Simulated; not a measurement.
**k/cubic_perovskite: the cell at several levels of theory**

Aim: relax k/cubic_perovskite (cubic perovskite B host) with PBE, r2SCAN and PBEsol and see how far the functionals disagree on the cell. This is a trial cell built on a prototype, not taken from a measured structure, and it needn't be the compound's ground state.

Program: an electronic-structure code. PAW datasets, plane waves, zero pressure. Simulation only: spin-unpolarised, and no claim that this is the phase found in nature.

## (1) The structure to begin with

The symmetry is Pm-3m (No. 221, cubic); conventional cell a = 3.913 Å, 11.98 Å³ an atom. Around Sr lie 12 O at 2.77 Å; around Ti lie 6 O at 1.96 Å; around O lie 2 Ti at 1.96 Å and 4 Sr at 2.77 Å.

Structure file:

```cif
data_structure
_symmetry_space_group_name_H-M 'Pm-3m'
_symmetry_Int_Tables_number 221
_cell_length_a 3.9127
_cell_length_b 3.9127
_cell_length_c 3.9127
_cell_angle_alpha 90.000
_cell_angle_beta 90.000
_cell_angle_gamma 90.000
_cell_volume 59.90
loop_
_atom_site_label
_atom_site_type_symbol
_atom_site_symmetry_multiplicity
_atom_site_Wyckoff_symbol
_atom_site_fract_x
_atom_site_fract_y
_atom_site_fract_z
_atom_site_occupancy
Sr1 Sr 1 a 0.00000 0.00000 0.00000 1
Ti1 Ti 1 b 0.50000 0.50000 0.50000 1
O1 O 3 c 0.50000 0.00000 0.50000 1
```

## (2) Relaxation with PBE

Input file input.yaml:

```yaml
crystal:
  lattice:
    - [3.91270131, 0.0, 0.0]
    - [0.0, 3.91270131, 0.0]
    - [0.0, 0.0, 3.91270131]
  atoms:
    - { symbol: Sr, position: [0.0, 0.0, 0.0] }
    - { symbol: Ti, position: [0.5, 0.5, 0.5] }
    - { symbol: O, position: [0.5, 0.0, 0.5] }
    - { symbol: O, position: [0.5, 0.5, 0.0] }
    - { symbol: O, position: [0.0, 0.5, 0.5] }
kpoints:
  mp_grid: { grid: [6, 6, 6] }
hamiltonian:
  xc: pbe
scf:
  occupations: { method: fermi_dirac, width: 0.02 }
relax:
  f_tol: 0.005
  cell: {}
output:
  write_density: true
  write_potential: true
  elf: true
  volumetric_format: npy
```

On the command line:

```sh
> dft run input.yaml --threads 2 --pin off --max-ram 20275MiB --backend cpu --events-out ev --progress --plain --runs-dir out
```

After this run come: Relaxation with r2SCAN; PBEsol: cell and atoms.

Q: Predict the outcome of this session. Wanted: for each run, a; volume; space group; SCF geometries.

The runs gave:

| level | a (Å) | volume (Å³/atom) | space group | SCF geometries |
| --- | --- | --- | --- | --- |
| PBE | 3.936 | 12.199 | Pm-3m | 6 |
| r2SCAN | 3.907 | 11.926 | Pm-3m | 4 |
| PBEsol | 3.891 | 11.783 | Pm-3m | 6 |

In words: From the start to the first minimum the volume moved by +1.8 %. PBEsol gives the smallest cell and PBE the largest; they differ by 3.5 % in volume, a mean of 1.2 % in length. A measured a is 3.9052 Å (300 K; ceramic; “Glass-like thermal conductivity in SrTiO3 thermoelectrics induced by A-site vacancies”, 2014, arxiv:1411.0410); the misses are PBE +0.8 %, r2SCAN +0.0 %, PBEsol -0.4 %. 2 values of this kind are on record (3.9036 to 3.9052 Å); this one was drawn at random. The calculation is for a static lattice, without the thermal expansion and zero-point motion that a measured cell holds.

**Sources of the measured values.**

From “Glass-like thermal conductivity in SrTiO3 thermoelectrics induced by A-site vacancies”, 2014, arxiv:1411.0410, for a ceramic of SrTiO3 at 300 K: lattice constant a 3.9052 ± 0.0001 Å.

Wall-clock times with 5 atoms in the input: PBEsol relaxation, 4.2 s; PBE relaxation, 4.4 s; r2SCAN relaxation, 6.6 s. They ran on 2 threads of AMD EPYC 7R13 (Zen 3). Each time covers all that its run computed. The machines were shared, and the program was a development build.
